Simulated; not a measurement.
This script for a short molecular-dynamics run of Al3Ag, space group Pm-3m with the program, Python API holds a mistake.

The script, `md_al3ag.py`:
```python
# -*- coding: utf-8 -*-
"""Born-Oppenheimer dynamics of Al3Ag."""

import json

import dft as az
from ase import Atoms
from ase.neighborlist import neighbor_list
import matplotlib.pyplot as plt
import numpy as np

FUNCTIONAL = "pbesol"
ECUT = 550
MESH = (1, 2, 2)
N_STEPS = 25


def main():
    crystal = (
        az.Lattice.cubic(4.081513)
        .space_group(221)
        .atom("Al", (0.0, 0.5, 0.5))
        .atom("Ag", (0.0, 0.0, 0.0))
    )

    # a small cell and a short run: a test of the set-up, no statistics
    base = crystal.supercell(2, 1, 1).calculation()
    base = base.functional(FUNCTIONAL)
    base = base.basis(ECUT)
    base = base.kpoints(*MESH, center="gamma")
    base = base.occupations(az.OccupationsMethod.METHFESSEL_PAXTON, width=100 * az.meV)
    base = base.md("nvt_nose_hoover", timestep=2.0, steps=N_STEPS, thermostat_time=100, initial_velocities="maxwell_boltzmann", seed=198)
    result = base.run(threads=1, events_out="events.ndjson")
    with open("events.ndjson") as stream:
        events = [json.loads(line) for line in stream]
    steps = [e["data"] for e in events if e["event"] == "md_step"]
    report = result.report

    for s in steps[::1]:
        print("%3d %7.1f fs  total %.4f eV  T %6.1f K" % (s["step"], s["time_fs"], s["lagrangian_ev"] + s["e_kin_ev"], s["temperature_k"]))

    temperature = np.array([s["temperature_k"] for s in steps])
    print(f"mean temperature of the second half {temperature[len(steps) // 2 :].mean():.1f} K")

    symbols = [site.symbol for site in result.lattice.sites]
    pairs = np.concatenate([neighbor_list("d", Atoms(symbols, positions=s["positions_ang"], cell=result.lattice.cell_ang, pbc=True), 4.5) for s in steps[len(steps) // 2 :]])
    counts, edges = np.histogram(pairs, bins=np.arange(0.5, 4.51, 0.25))
    for low, count in zip(edges, counts / (len(symbols) * len(steps[len(steps) // 2 :]))):
        print(f"{low:4.2f}-{low + 0.25:4.2f} A  {count:6.2f} neighbours an atom")

    with open("trajectory.xyz", "w") as handle:
        for s in steps[::5]:
            handle.write(f"{len(s['positions_ang'])}\nt = {s['time_fs']} fs\n")
            for site, xyz in zip(result.lattice.sites, s["positions_ang"]):
                handle.write("{} {:.4f} {:.4f} {:.4f}\n".format(site.symbol, *xyz))

    time = [s["time_fs"] for s in steps]
    fig, ax = plt.subplots(figsize=(5, 3))
    ax.plot(time, [s["lagrangian_ev"] - steps[0]["lagrangian_ev"] for s in steps], label="potential")
    ax.plot(time, [s["e_kin_ev"] for s in steps], label="kinetic")
    ax.set(xlabel="time (fs)", ylabel="energy (eV)")
    ax.legend()
    fig.tight_layout()
    fig.savefig("md.png", dpi=100)


if __name__ == "__main__":
    main()
```

```console
$ python md_al3ag.py
Traceback (most recent call last):
  File "md_al3ag.py", line 68, in <module>
    main()
    ~~~~^^
  File "md_al3ag.py", line 33, in main
    result = base.run(threads=1, events_out="events.ndjson")
  ...
dft.RefusalError: invalid value for `md.temperature`: is required — the nvt_* ensembles, npt_langevin and the maxwell_boltzmann velocity draw need a target temperature in K
$ echo $?
1
```
(Library frames cut from the traceback.)

Why does it end like this?

The fault: temperature left out. The change:

```diff
--- before
+++ after
@@ -15,2 +15,3 @@
 N_STEPS = 25
+TEMPERATURE_K = 2000
 
@@ -31,3 +32,3 @@
     base = base.occupations(az.OccupationsMethod.METHFESSEL_PAXTON, width=100 * az.meV)
-    base = base.md("nvt_nose_hoover", timestep=2.0, steps=N_STEPS, thermostat_time=100, initial_velocities="maxwell_boltzmann", seed=198)
+    base = base.md("nvt_nose_hoover", timestep=2.0, steps=N_STEPS, temperature=TEMPERATURE_K, thermostat_time=100, initial_velocities="maxwell_boltzmann", seed=198)
     result = base.run(threads=1, events_out="events.ndjson")
```

The mended script runs so:

```console
$ python md_al3ag.py
DeckWarning: md: disabling space-group detection — thermal motion breaks the input geometry's symmetry, so no spatial operation reduces the k-mesh or symmetrises the density; time reversal is kept, [...]
  0     0.0 fs  total -18185.5917 eV  T 2000.0 K
  1     2.0 fs  total -18185.5916 eV  T 2001.2 K
  2     4.0 fs  total -18185.5915 eV  T 2006.0 K
  3     6.0 fs  total -18185.5918 eV  T 2014.9 K
  4     8.0 fs  total -18185.5924 eV  T 2024.8 K
  5    10.0 fs  total -18185.5931 eV  T 2028.3 K
  6    12.0 fs  total -18185.5937 eV  T 2017.3 K
  7    14.0 fs  total -18185.5942 eV  T 1985.2 K
  8    16.0 fs  total -18185.5945 eV  T 1927.0 K
  9    18.0 fs  total -18185.5945 eV  T 1840.6 K
 10    20.0 fs  total -18185.5942 eV  T 1727.2 K
 11    22.0 fs  total -18185.5935 eV  T 1592.0 K
 12    24.0 fs  total -18185.5924 eV  T 1444.2 K
 13    26.0 fs  total -18185.5908 eV  T 1297.0 K
 14    28.0 fs  total -18185.5891 eV  T 1165.5 K
 15    30.0 fs  total -18185.5874 eV  T 1063.7 K
 16    32.0 fs  total -18185.5858 eV  T 1001.0 K
 17    34.0 fs  total -18185.5843 eV  T  980.3 K
 18    36.0 fs  total -18185.5827 eV  T  997.7 K
 19    38.0 fs  total -18185.5807 eV  T 1044.4 K
 20    40.0 fs  total -18185.5782 eV  T 1109.9 K
 21    42.0 fs  total -18185.5748 eV  T 1184.4 K
 22    44.0 fs  total -18185.5707 eV  T 1260.1 K
 23    46.0 fs  total -18185.5658 eV  T 1331.8 K
 24    48.0 fs  total -18185.5600 eV  T 1396.8 K
 25    50.0 fs  total -18185.5535 eV  T 1454.6 K
mean temperature of the second half 1175.9 K
0.50-0.75 A    0.00 neighbours an atom
0.75-1.00 A    0.00 neighbours an atom
1.00-1.25 A    0.00 neighbours an atom
1.25-1.50 A    0.00 neighbours an atom
1.50-1.75 A    0.00 neighbours an atom
1.75-2.00 A    0.00 neighbours an atom
2.00-2.25 A    0.12 neighbours an atom
2.25-2.50 A    1.25 neighbours an atom
2.50-2.75 A    2.13 neighbours an atom
2.75-3.00 A    3.37 neighbours an atom
3.00-3.25 A    3.65 neighbours an atom
3.25-3.50 A    1.15 neighbours an atom
3.50-3.75 A    0.42 neighbours an atom
3.75-4.00 A    0.69 neighbours an atom
4.00-4.25 A    4.63 neighbours an atom
4.25-4.50 A    1.13 neighbours an atom
```
(Warnings from the package without file and line, shortened.)

It writes `trajectory.xyz`:
```text
8
t = 0.0 fs
Al 0.0000 2.0408 2.0408
Al 2.0408 0.0000 2.0408
Al 2.0408 2.0408 0.0000
Ag 0.0000 0.0000 0.0000
Al 4.0815 2.0408 2.0408
Al 6.1223 0.0000 2.0408
Al 6.1223 2.0408 0.0000
Ag 4.0815 0.0000 0.0000
8
t = 10.0 fs
Al -0.0908 2.0068 2.0542
Al 2.1232 -0.1808 2.1185
Al 2.0685 2.1275 -0.0744
Ag 0.0239 -0.0204 0.0220
Al 4.0795 2.0114 1.9194
Al 6.0669 0.1204 1.9978
Al 6.1423 2.0111 -0.0834
Ag 4.0621 0.0371 0.0358
8
t = 20.0 fs
Al -0.1880 1.9676 2.0670
Al 2.2007 -0.3510 2.1903
Al 2.1051 2.2021 -0.1451
Ag 0.0474 -0.0429 0.0485
Al 4.0638 1.9916 1.7991
Al 6.0221 0.2347 1.9530
Al 6.1705 1.9820 -0.1750
Ag 4.0425 0.0769 0.0700
8
t = 30.0 fs
Al -0.2714 1.9257 2.0669
Al 2.2601 -0.4706 2.2096
Al 2.1469 2.2266 -0.1731
Ag 0.0726 -0.0675 0.0811
Al 4.0375 1.9849 1.6876
Al 5.9795 0.3306 1.8989
Al 6.1944 1.9579 -0.2588
Ag 4.0241 0.1195 0.1020
8
t = 40.0 fs
Al -0.3085 1.8875 2.0363
Al 2.2897 -0.5004 2.1388
Al 2.1792 2.1715 -0.1263
Ag 0.1013 -0.0932 0.1195
Al 4.0133 1.9937 1.5973
Al 5.9288 0.3914 1.8252
Al 6.1949 1.9442 -0.3038
Ag 4.0077 0.1621 0.1295
8
t = 50.0 fs
Al -0.2857 1.8542 1.9664
Al 2.2766 -0.4522 2.0116
Al 2.1832 2.0645 -0.0482
Ag 0.1352 -0.1202 0.1636
Al 4.0050 2.0293 1.5479
Al 5.8722 0.4021 1.7358
Al 6.1650 1.9475 -0.2971
Ag 3.9941 0.1996 0.1482
```

What to keep in mind:
- Absolute energies stand on the zero of these potentials, so only differences at equal settings mean something. A total without «per atom» is that of the whole cell that was run.
- For a metal this mesh is far too coarse, so the numbers only illustrate the procedure.
- The structure comes from a database of computed cells and needn't be a stable or known phase.
- A small cell, a coarse mesh and a very short run: it shows the set-up and gives no equilibrium averages.
- Timing: 32 s on 1 thread of Arm Neoverse V2, with other jobs on the host, peak memory 0.55 GiB.
